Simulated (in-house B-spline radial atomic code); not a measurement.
# Ra⁶⁸⁺: excited configurations

Wanted: excitation energies of Ra⁶⁸⁺ as differences of total energies (ΔSCF).

The numbers are computed with in-house B-spline radial atomic code version 1 (Dirac-Hartree-Fock, average of configuration, Fermi nucleus, basis-set limit), except any that are marked as measured or tabulated.

### 1 What is computed

| Item | Value |
| --- | --- |
| element | radium (Z = 88) |
| charge | +68 |
| electrons | 20 |
| configuration | [Ar] 3d2 |
| Hamiltonian | Dirac-Coulomb |
| nucleus | Fermi, rms radius 5.721 fm |

Outer shells as boxes (Hund's rule):

[Ar] 3d2
```
[Ar] core
3d [↑ ][↑ ][  ][  ][  ]
```

The boxes draw the filling by Hund's rule, which heavy ions in jj coupling don't follow; these runs average over all states of the configuration.

Settings of the run:

```ini
Z = 88
electrons = 20.0
configuration = [Ar] 3d2
hamiltonian = dirac
method = hf
spin_polarised = False
nucleus = fermi
rms_radius = 5.7211
mass_number = 226
atomic_mass = 226.025408186
speed_of_light = 137.035999084
```

This reference run was done before. Its total energy is -19847.055541 hartree, and its levels are (the highest eight at most):

```
orbital  occupation  energy (eV)  <r> (bohr)
  2s1/2           2     -24657.5     0.05998
  2p1/2           2     -23951.3     0.04887
  2p3/2           4     -20827.8     0.05828
  3s1/2           2     -9532.03      0.1492
  3p1/2           2     -9238.97      0.1398
  3p3/2           4     -8430.16      0.1544
  3d3/2         0.8     -8085.03      0.1318
  3d5/2         1.2     -7910.57      0.1362
```

### 2 Configuration [Ar] 3d1 5s1

Settings: those of step 1 with these lines changed.

```diff
@@ -2,3 +2,3 @@
 electrons = 20.0
-configuration = [Ar] 3d2
+configuration = [Ar] 3d1 5s1
 hamiltonian = dirac
```

From the run's result record (rounded, not every field):

```text
status: converged
iterations: 7
energy [hartree]: {"total": -19665.6206501, "kinetic": 24406.9373316, "nuclear": -45906.7766975, "coulomb": 2059.23275297, "exact_exchange": -225.014037153}
breit [hartree]: {"gaunt": 30.45793, "retardation": -2.92633, "frequency_dependence": -0.7743278}
qed [hartree]: {"self_energy": 27.8833, "uehling": -6.531634, "wichmann_kroll": 0.32978}
recoil [hartree]: 0.03243959
total_with_corrections [hartree]: -19617.1494865
orbitals [hartree, bohr; first row names the columns]:
  - ["name", "occ", "eps", "<r>"]
  - ["1s1/2", 2.0, -4050.6241, 0.014563]
  - ["2s1/2", 2.0, -911.3247, 0.059942]
  - ["2p1/2", 2.0, -885.41911, 0.048841]
  - ["2p3/2", 4.0, -770.53592, 0.058225]
  - ["3s1/2", 2.0, -353.70895, 0.14871]
  - ["3p1/2", 2.0, -343.02065, 0.13928]
  - ["3p3/2", 4.0, -313.04344, 0.15374]
  - ["3d3/2", 0.4, -301.01606, 0.1311]
  - ["3d5/2", 0.6, -294.52739, 0.13543]
  - ["5s1/2", 1.0, -111.76662, 0.46279]
sum_r [bohr^k]: {"-1": 521.7709, "1": 2.267013, "2": 0.4982234}
energy_minus_base [hartree]: 181.434891
energy_minus_base_with_corrections [hartree]: 181.356744
```

Wall time 0.26 s (1 thread, shared host).

energy_minus_base is the energy less that of the reference run.

### 3 [Ar] 3d1 5d1

Settings: those of step 2 with these lines changed.

```diff
@@ -2,3 +2,3 @@
 electrons = 20.0
-configuration = [Ar] 3d1 5s1
+configuration = [Ar] 3d1 5d1
 hamiltonian = dirac
```

Results of the run:

```text
status: converged
iterations: 14
energy [hartree]: {"total": -19654.5560787, "kinetic": 24378.4360288, "nuclear": -45867.4222411, "coulomb": 2059.24460627, "exact_exchange": -224.814472771}
breit [hartree]: {"gaunt": 30.42292, "retardation": -2.925914, "frequency_dependence": -0.775551}
qed [hartree]: {"self_energy": 27.802, "uehling": -6.51245, "wichmann_kroll": 0.3288599}
recoil [hartree]: 0.03232243
total_with_corrections [hartree]: -19606.1838947
orbitals [hartree, bohr; first row names the columns]:
  - ["name", "occ", "eps", "<r>"]
  - ["1s1/2", 2.0, -4050.7256, 0.014563]
  - ["2s1/2", 2.0, -911.26226, 0.059945]
  - ["2p1/2", 2.0, -885.40313, 0.04884]
  - ["2p3/2", 4.0, -770.50624, 0.058224]
  - ["3s1/2", 2.0, -353.65994, 0.14875]
  - ["3p1/2", 2.0, -343.00219, 0.1393]
  - ["3p3/2", 4.0, -313.03118, 0.15375]
  - ["3d3/2", 0.4, -297.23389, 0.13256]
  - ["3d5/2", 0.6, -290.60293, 0.13714]
  - ["5d3/2", 0.4, -105.27561, 0.4647]
  - ["5d5/2", 0.6, -104.17423, 0.47098]
sum_r [bohr^k]: {"-1": 521.3233, "1": 2.274473, "2": 0.5090752}
energy_minus_base [hartree]: 192.499462
energy_minus_base_with_corrections [hartree]: 192.322336
```

Wall time 0.53 s (1 thread, shared host).

Radial density 4πr²n(r) and radial functions P(r) = rR(r):

```
r (bohr)      4πr²n   3d5/2    5d5/2
 0.00125      24.32  0.0001   0.0000
 0.00182      39.22  0.0003   0.0001
 0.00266      60.61  0.0010   0.0004
 0.00388      87.31  0.0028   0.0011
 0.00566      114.3  0.0082   0.0031
 0.00826      131.2  0.0230   0.0087
  0.0121      129.0  0.0631   0.0239
  0.0176      116.8  0.1621   0.0609
  0.0257      124.5  0.3926   0.1449
  0.0375      152.9  0.8599   0.3052
  0.0548      135.8  1.6367   0.5285
  0.0800      76.67  2.5290   0.6247
   0.117      74.71  2.8838   0.1552
   0.170      60.29  2.0946  -0.9552
   0.249      12.95  0.7693  -1.2605
   0.363     0.8614  0.2661   0.6496
   0.530      3.105  0.2605   1.7466
   0.774     0.3278  0.0835   0.5793
    1.13  0.0009052  0.0045   0.0310
    1.65  1.895e-08  0.0000   0.0001
```

On the record's full grid the radial density has clear maxima near r = 0.0100, 0.045, 0.14, 0.53 bohr.

X-ray form factor of the spherical density:

```
sinθ/λ (1/Å)  f (electrons)
           0         20.000
         0.1         19.963
         0.2         19.852
         0.3         19.674
         0.4         19.437
         0.6         18.825
         0.8         18.100
           1         17.331
         1.4         15.780
         1.8         14.197
         2.5         11.365
           4          7.260
           6          5.164
```

### 4 Configuration [Ar] 3d1 6g1

Settings: those of step 3 with these lines changed.

```diff
@@ -2,3 +2,3 @@
 electrons = 20.0
-configuration = [Ar] 3d1 5d1
+configuration = [Ar] 3d1 6g1
 hamiltonian = dirac
```

Results of the run:

```text
status: converged
iterations: 7
energy [hartree]: {"total": -19620.4446047, "kinetic": 24342.3664733, "nuclear": -45782.4891244, "coulomb": 2044.19279068, "exact_exchange": -224.514744258}
breit [hartree]: {"gaunt": 30.37009, "retardation": -2.913577, "frequency_dependence": -0.7756742}
qed [hartree]: {"self_energy": 27.8024, "uehling": -6.512909, "wichmann_kroll": 0.3288829}
recoil [hartree]: 0.03236303
total_with_corrections [hartree]: -19572.1130328
orbitals [hartree, bohr; first row names the columns]:
  - ["name", "occ", "eps", "<r>"]
  - ["1s1/2", 2.0, -4051.7009, 0.014563]
  - ["2s1/2", 2.0, -912.14743, 0.059939]
  - ["2p1/2", 2.0, -886.31546, 0.048834]
  - ["2p3/2", 4.0, -771.39292, 0.058216]
  - ["3s1/2", 2.0, -354.29057, 0.14869]
  - ["3p1/2", 2.0, -343.65653, 0.13923]
  - ["3p3/2", 4.0, -313.65196, 0.15368]
  - ["3d3/2", 0.4, -301.67457, 0.13103]
  - ["3d5/2", 0.6, -295.17622, 0.13536]
  - ["6g7/2", 0.44444, -66.670677, 0.62939]
  - ["6g9/2", 0.55556, -66.525032, 0.63136]
sum_r [bohr^k]: {"-1": 520.3582, "1": 2.434189, "2": 0.7058029}
energy_minus_base [hartree]: 226.610936
energy_minus_base_with_corrections [hartree]: 226.393197
```

It took 0.44 s on 1 thread, shared host.

### 5 [Ne] 3s2 3p5 3d2 5g1

Settings: those of step 4 with these lines changed.

```diff
@@ -2,3 +2,3 @@
 electrons = 20.0
-configuration = [Ar] 3d1 6g1
+configuration = [Ne] 3s2 3p5 3d2 5g1
 hamiltonian = dirac
```

Results of the run:

```text
status: converged
iterations: 7
energy [hartree]: {"total": -19623.1996357, "kinetic": 24308.2972841, "nuclear": -45772.4300773, "coulomb": 2059.53532968, "exact_exchange": -218.602172208}
breit [hartree]: {"gaunt": 30.04412, "retardation": -2.877454, "frequency_dependence": -0.7531514}
qed [hartree]: {"self_energy": 27.74005, "uehling": -6.507281, "wichmann_kroll": 0.3285179}
recoil [hartree]: 0.03233149
total_with_corrections [hartree]: -19575.192504
orbitals [hartree, bohr; first row names the columns]:
  - ["name", "occ", "eps", "<r>"]
  - ["1s1/2", 2.0, -4051.3885, 0.014561]
  - ["2s1/2", 2.0, -910.8443, 0.059931]
  - ["2p1/2", 2.0, -885.09398, 0.048865]
  - ["2p3/2", 4.0, -770.07927, 0.058267]
  - ["3s1/2", 2.0, -352.80539, 0.14879]
  - ["3p1/2", 1.6667, -342.58884, 0.13926]
  - ["3p3/2", 3.3333, -312.65498, 0.1537]
  - ["3d3/2", 0.8, -300.24395, 0.13116]
  - ["3d5/2", 1.2, -293.77391, 0.13549]
  - ["5g7/2", 0.44444, -95.934187, 0.39282]
  - ["5g9/2", 0.55556, -95.686472, 0.39457]
sum_r [bohr^k]: {"-1": 520.2438, "1": 2.183105, "2": 0.4223131}
energy_minus_base [hartree]: 223.855905
energy_minus_base_with_corrections [hartree]: 223.313726
```

Run time: 0.36 s. Hardware: 1 thread, shared host.

### 6 [Ne] 3s2 3p5 3d2 4p1

Settings: those of step 5 with these lines changed.

```diff
@@ -2,3 +2,3 @@
 electrons = 20.0
-configuration = [Ne] 3s2 3p5 3d2 5g1
+configuration = [Ne] 3s2 3p5 3d2 4p1
 hamiltonian = dirac
```

Results of the run:

```text
status: converged
iterations: 7
energy [hartree]: {"total": -19697.6148491, "kinetic": 24400.0649525, "nuclear": -45963.653084, "coulomb": 2085.61328061, "exact_exchange": -219.639998147}
breit [hartree]: {"gaunt": 30.27261, "retardation": -2.916891, "frequency_dependence": -0.7618403}
qed [hartree]: {"self_energy": 27.76147, "uehling": -6.508475, "wichmann_kroll": 0.3286103}
recoil [hartree]: 0.03225896
total_with_corrections [hartree]: -19649.4071104
orbitals [hartree, bohr; first row names the columns]:
  - ["name", "occ", "eps", "<r>"]
  - ["1s1/2", 2.0, -4049.3555, 0.014562]
  - ["2s1/2", 2.0, -909.32089, 0.059948]
  - ["2p1/2", 2.0, -883.48794, 0.048879]
  - ["2p3/2", 4.0, -768.55911, 0.058286]
  - ["3s1/2", 2.0, -351.85494, 0.14892]
  - ["3p1/2", 1.6667, -341.61357, 0.13937]
  - ["3p3/2", 3.3333, -311.74482, 0.15385]
  - ["3d3/2", 0.8, -299.19099, 0.13133]
  - ["3d5/2", 1.2, -292.74335, 0.13566]
  - ["4p1/2", 0.33333, -177.7108, 0.27712]
  - ["4p3/2", 0.66667, -166.46925, 0.29708]
sum_r [bohr^k]: {"-1": 522.4168, "1": 2.081153, "2": 0.349279}
energy_minus_base [hartree]: 149.440692
energy_minus_base_with_corrections [hartree]: 149.09912
```

It took 0.28 s on 1 thread, shared host.

### 7 All configurations in order

| net move | configuration | energy above the reference (eV) | with Breit, QED, recoil (eV) | largest <r> (bohr) |
| --- | --- | --- | --- | --- |
| 3p → 4p | [Ne] 3s2 3p5 3d2 4p1 | 4066.49 | 4057.19 | 0.297 |
| 3d → 5s | [Ar] 3d1 5s1 | 4937.09 | 4934.97 | 0.463 |
| 3d → 5d | [Ar] 3d1 5d1 | 5238.18 | 5233.36 | 0.471 |
| 3p → 5g | [Ne] 3s2 3p5 3d2 5g1 | 6091.43 | 6076.68 | 0.395 |
| 3d → 6g | [Ar] 3d1 6g1 | 6166.40 | 6160.47 | 0.631 |

Quantum defects of the promoted electron, δ = n − ζ/√(−2ε) with ζ = 69 and ε its orbital energy in hartree:

| promotion | δ |
| --- | --- |
| 3p → 4p | 0.260 |
| 3d → 5s | 0.385 |
| 3d → 5d | 0.230 |
| 3p → 5g | 0.015 |
| 3d → 6g | 0.021 |

What this shows: The energies run from 4066.49 eV (3p → 4p) to 6166.40 eV (3d → 6g). Of those tabulated, the defect is largest for 5s (0.38) and least for 5g (0.02); at this charge much of the defect is relativistic. Two partly filled shells share a symmetry and can mix in the average, which may lower the energy, for: 3p → 4p; 3d → 5d. These are averages over configurations, without correlation, not spectroscopic levels.
